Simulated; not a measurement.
# GaH₃+ (doublet): inputs that go wrong at distance Ga1–H3 = 2.894 Å

3 inputs are run for GaH₃+ (doublet) as typed; the log has to tell whether the result can be used and what must change.

The runs use an electronic-structure code, Gaussian basis; the settings change from run to run.

37 further runs of the same task are left out: 23 for a known fault of the program, 12 that didn't finish, 2 set aside as unsound or not needed. Runs told in other sessions of the task aren't counted.

## 1. The geometry

The geometry derives from a PBE0/def2-TZVP stationary point (not a proven minimum). One bond is set to the value named and the two fragments are kept rigid. No spin-orbit coupling is included. The filled d shell of Ga may be among the frozen orbitals whatever the setting's name suggests.

4 atoms, charge 1, spin multiplicity 2.

Atoms are counted from 1 here; the program's logs count them from 0.

Bond lengths: Ga1–H4 1.532 Å.

As a file:

```
atom   x (Å)    y (Å)    z (Å)
 Ga1  0.0000   0.0238   0.0188
  H2  0.0000  -2.0488   0.0188
  H3  0.0000   0.2545  -2.8660
  H4  0.0000   0.1459   1.5460
```

## 2. Input 1

File in.yaml:

```yaml
crystal:
  periodic: [false, false, false]
  atoms:
    - {symbol: Ga, position_ang: [0.000000, 0.023829, 0.018810]}
    - {symbol: H, position_ang: [0.000000, -2.048762, 0.018810]}
    - {symbol: H, position_ang: [0.000000, 0.254483, -2.865983]}
    - {symbol: H, position_ang: [0.000000, 0.145934, 1.545980]}
basis:
  gaussian: {orbitals: cc-pVDZ}
total_charge: 1
magnetization: {spin_polarized: false, initial_magnetization: 1}
correlation: {method: sc_nevpt2, electrons: all, diis_vectors: 12}
accuracy: high
scf: {lower_state_search: light}
output: {forces: true}
```

The run is started by

```console
> dft run in.yaml --threads 1 --pin off --events-out ev --progress --plain --max-ram 2393MiB
```

The log of the run:

```text
Error: "diis_vectors" apply only to coupled cluster; leave them out
```

Run time: 0.03 s. Hardware: 1 thread of Arm Neoverse V1, shared host.

Diagnosis: The run was refused. It says: «"diis_vectors" apply only to coupled cluster».

## 3. Input 2

File in.yaml:

```yaml
crystal:
  periodic: [false, false, false]
  atoms:
    - {symbol: Ga, position_ang: [0.000000, 0.023829, 0.018810]}
    - {symbol: H, position_ang: [0.000000, -2.048762, 0.018810]}
    - {symbol: H, position_ang: [0.000000, 0.254483, -2.865983]}
    - {symbol: H, position_ang: [0.000000, 0.145934, 1.545980]}
basis:
  gaussian: {orbitals: cc-pVDZ}
total_charge: 1
magnetization: {spin_polarized: false, initial_magnetization: 1}
correlation: {method: fic_mrcisd_q, electrons: outside_noble_gas, active_space: {window: {electrons: 3, orbitals: 3}, places: [1, 2]}}
scf: {lower_state_search: off}
```

Same command.

The log of the run:

```text
Error: invalid value for `correlation.active_space`: name one of window, places and ras
```

It took 0.03 s on 1 thread of Arm Neoverse V1, shared host.

**Diagnosis.** The run was refused. The active space is defined twice. To mend it, keep one definition.

## 4. Input 3

File in.yaml:

```yaml
crystal:
  periodic: [false, false, false]
  atoms:
    - {symbol: Ga, position_ang: [0.000000, 0.023829, 0.018810]}
    - {symbol: H, position_ang: [0.000000, -2.048762, 0.018810]}
    - {symbol: H, position_ang: [0.000000, 0.254483, -2.865983]}
    - {symbol: H, position_ang: [0.000000, 0.145934, 1.545980]}
basis:
  gaussian: {orbitals: def2-TZVPP}
total_charge: 1
magnetization: {spin_polarized: false, initial_magnetization: 1}
correlation: {method: ccsdtq, electrons: all}
scf: {lower_state_search: full}
```

Launched as before.

The log of the run:

```text
Functional definition: HF
  name "HF"
  cite "Fock, Z. Phys. 61, 126 (1930) doi:10.1007/BF01340294"
  parent pbe
  exchange = exact_x
  correlation = 0
1052 factors; integrals over basis functions are off by at most 2.6e-7 eV
mean field evaluation 1: about -52366.3666 eV, gradient 1.1e1 eV
mean field evaluation 2: about -52366.3649 eV, gradient 1.1e1 eV
mean field evaluation 4: about -52367.8019 eV, gradient 3.7e0 eV
mean field evaluation 8: about -52368.4519 eV, gradient 7.5e-1 eV
mean field evaluation 16: about -52366.3662 eV, gradient 1.1e1 eV
mean field evaluation 32: about -52367.5372 eV, gradient 1.0e-4 eV
mean field evaluation 64: about -52368.4603 eV, gradient 3.2e-2 eV
mean field evaluation 96: about -52364.1761 eV, gradient 4.3e-4 eV
mean field evaluation 128: about -52366.9031 eV, gradient 6.1e0 eV
mean field -52368.46032489 eV, -1924.5054203225 hartree, gradient 3.2e-6 eV, S^2 0.750000; 6 other end points of the search recorded, 0 dependent functions left out
mean field evaluation 160: about -52368.0247 eV, gradient 4.0e0 eV
mean field evaluation 192: about -52369.0905 eV, gradient 5.7e-3 eV
mean field evaluation 224: about -52368.4311 eV, gradient 6.2e0 eV
mean field evaluation 256: about -52369.3855 eV, gradient 3.6e-6 eV
mean field evaluation 288: about -52368.7298 eV, gradient 3.5e-1 eV
determinant -52368.46032489 eV, -1924.5054203225 hartree, with singles and doubles -52378.33884349 eV, -1924.8684491851 hartree
determinant -52367.53723624 eV, -1924.4714974402 hartree, with singles and doubles -52378.10419490 eV, -1924.8598260085 hartree
determinant -52367.29521801 eV, -1924.4626034343 hartree, with singles and doubles -52378.25068975 eV, -1924.8652095950 hartree
determinant -52368.46032489 eV, -1924.5054203225 hartree, with singles and doubles -52378.28461825 eV, -1924.8664564441 hartree
determinant -52367.53723624 eV, -1924.4714974402 hartree, with singles and doubles -52378.05831174 eV, -1924.8581398335 hartree
Error: SIGTERM received: run cancelled behind 297 evaluations of the mean field
```

It took 89 s on 1 thread of Arm Neoverse V1, shared host.

Diagnosis: The run was cut at its time limit. The job is too large for the time given. Cure: a smaller basis or space, or a lower level; a longer limit helps only where the log shows it near its end.

## 5. Summary

| input | level | ended | cause | time |
| --- | --- | --- | --- | --- |
| 1 | 'sc_nevpt2'/cc-pVDZ | refused | "diis_vectors" apply only to coupled cluster | 0.03 s |
| 2 | MRCISD+Q(3,3)/cc-pVDZ | refused | the active space is defined twice | 0.03 s |
| 3 | CCSDTQ on ROHF/def2-TZVPP | cut at its time limit | the job is too large for the time given | 89 s |

2 refused, 1 cut at its time limit.
